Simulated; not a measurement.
# W3N4: single point in Python

Aim: a single point, for W3N4, run from a script.

Program: the Python package of the program. Level of theory: DFT PBE+D3(BJ) with three-body term, plane waves, PAW. These are calculated values, not measurements.

## 1. The structure

The structure is triclinic, space group P1 (No. 1). Conventional cell: a = 4.137 Å, b = 4.146 Å, c = 4.266 Å, α = 93.72°, β = 90.27°, γ = 90.06°. W (site symmetry 1) is surrounded by 6 N at 1.88 to 2.30 Å. W (site symmetry 1) is surrounded by 5 N at 1.79 to 2.29 Å. W (site symmetry 1) has 6 N at 1.96 to 2.27 Å as nearest neighbours. N (site symmetry 1) is surrounded by 6 W at 1.88 to 2.30 Å. Around N (site symmetry 1) lie 4 W at 1.96 to 2.27 Å. N (site symmetry 1) has 3 W at 1.79 to 2.16 Å as nearest neighbours. Around N (site symmetry 1) lie 4 W at 1.99 to 2.29 Å.

No structure file is read: the coordinates are typed or built in the script.

## 2. The code

Input file scf_w3n4.py:

```python
import warnings

import dft
import numpy as np
from pymatgen.core import Lattice, Structure
from pymatgen.io.ase import AseAtomsAdaptor


def main() -> None:
    warnings.simplefilter("ignore", dft.DeckWarning)

    pmg_structure = Structure(
        Lattice([(4.14332, 0.13659, 0.0023), (0.13659, 4.26424, -0.00991), (0.0023, -0.00991, 4.13654)]),
        ["W", "W", "W", "N", "N", "N", "N"],
        [
            (0.51782, 0.49816, 0.03779),
            (0.98334, 0.45681, 0.5238),
            (0.51593, 0.01065, 0.46814),
            (0.45502, 0.48569, 0.48663),
            (0.46305, 0.97431, 0.99823),
            (0.00375, 0.53946, 0.94659),
            (0.02797, 0.98854, 0.51643),
        ],
    )
    system = dft.Crystal.from_ase(AseAtomsAdaptor.get_atoms(pmg_structure))

    setup = (
        system.calculation()
        .kpoints(spacing=0.48)
        .functional("pbe", dispersion="d3bjatm")
        .basis(550)
        .occupations("fermi_dirac", width=0.15)
        .forces()
        .band_table()
    )
    planned = setup.session().plan(threads=1)
    facts = planned.describe()
    print("plan:", facts["n_bands"], "bands,", len(facts["kpoints_frac"]), "k-points, plane waves", facts["n_pw_range"], "grid", facts["fft_dense"])
    outcome = planned.execute()
    data = outcome.report

    for key in ("converged", "n_iterations", "n_electrons", "n_kpoints", "n_pw", "n_symmetry_ops", "free_energy_ev", "fermi_energy_ev"):
        print(f"{key:18s} {data[key]}")

    forces = np.array(data["forces_ev_ang"])
    norms = np.linalg.norm(forces, axis=1)
    print("largest force {:.4f} eV/A on atom {}".format(norms.max(), norms.argmax()))
    print(np.array2string(forces, precision=4, suppress_small=True))

    print("band  energy (eV)  occupation, at k =", data["kpoints_frac"][0])
    for band, (e, occ) in enumerate(zip(data["eigenvalues_ev"][0], data["occupations"][0]), start=1):
        print(f"{band:4d} {e:12.4f} {occ:9.4f}")


if __name__ == "__main__":
    main()
```

## 3. Launch

Started as:

```console
$ python scf_w3n4.py
```

What it wrote:

```text
plan: 39 bands, 36 k-points, plane waves [2128, 2158] grid [32, 36, 32]
converged          True
n_iterations       7
n_electrons        62.0
n_kpoints          36
n_pw               2129
n_symmetry_ops     1
free_energy_ev     -32691.811884022456
fermi_energy_ev    19.321448214382652
largest force 5.3550 eV/A on atom 5
[[ 0.4712 -0.0465 -4.3134]
 [-1.8891 -0.2667 -4.8415]
 [ 0.8584 -0.5053  1.149 ]
 [ 0.1283  1.5321  4.5344]
 [ 1.3273  0.6395 -1.0143]
 [-0.0202 -0.7552  5.3015]
 [-0.8759 -0.5979 -0.8157]]
band  energy (eV)  occupation, at k = [0.0, 0.0, 0.0]
   1     -56.1807    2.0000
   2     -56.0731    2.0000
   3     -56.0014    2.0000
   4     -20.9945    2.0000
   5     -20.8724    2.0000
   6     -20.8135    2.0000
   7     -20.5246    2.0000
   8     -20.3805    2.0000
   9     -20.3090    2.0000
  10     -20.2878    2.0000
  11     -20.1386    2.0000
  12     -20.1054    2.0000
  13       0.0395    2.0000
  14       2.1545    2.0000
  15       3.2196    2.0000
  16       3.4150    2.0000
  17      11.7818    2.0000
  18      12.2512    2.0000
  19      12.6644    2.0000
  20      13.1787    2.0000
  21      13.6342    2.0000
  22      14.2543    2.0000
  23      14.4576    2.0000
  24      14.8330    2.0000
  25      15.2502    2.0000
  26      15.5242    2.0000
  27      15.9821    2.0000
  28      16.0505    2.0000
  29      16.5114    2.0000
  30      17.1633    2.0000
  31      18.0337    1.9996
  32      18.9689    1.8259
  33      19.2064    1.3658
  34      19.7891    0.0848
  35      20.2113    0.0053
  36      20.8132    0.0001
  37      21.7778    0.0000
  38      22.4278    0.0000
  39      22.5151    0.0000
```

Wall time 12 s (1 thread of Arm Neoverse V2, shared host); peak memory 0.5 GiB.

Lines on the test bed's own set-up are left out of the output.

## 4. What the engine kept of the run

From the engine's report, whether the script printed it or not:

```tsv
item	value
SCF cycles in all	7
k-points solved	36
plane waves	2129
bands	39
valence electrons	62
free energy (eV)	-32691.81188
Fermi level (eV)	19.321
lowest empty less highest filled level on the mesh, by band count (eV)	-1.823
```

## 5. Summary of results

| quantity | value |
| --- | --- |
| free energy | -32691.8119 eV (-4670.2588 eV/atom) |
| gap on the mesh | none |
| largest force | 5.355 eV/Å |

In words: The mesh shows no gap. Forces reach 5.36 eV/Å, so the atoms aren't at rest. What to keep in mind:
- No spin polarisation was allowed.
- The computed bands are complete only to about 3.0 eV above the Fermi level.
- The mesh is modest for a metal, so energies can be off by several to tens of meV an atom and pressures by half a GPa or more; differences at equal mesh fare better.
- An absolute Fermi energy rests on an arbitrary zero of the periodic potential and has no direct meaning.
- A Fermi-Dirac width this large means warm electrons, whose thermal share enters the free energy.
- The cell is a database structure, distorted on purpose.
- Levels are Kohn-Sham eigenvalues on this mesh, without spin-orbit coupling. The atoms and cell were moved off the listed structure at random before the run.
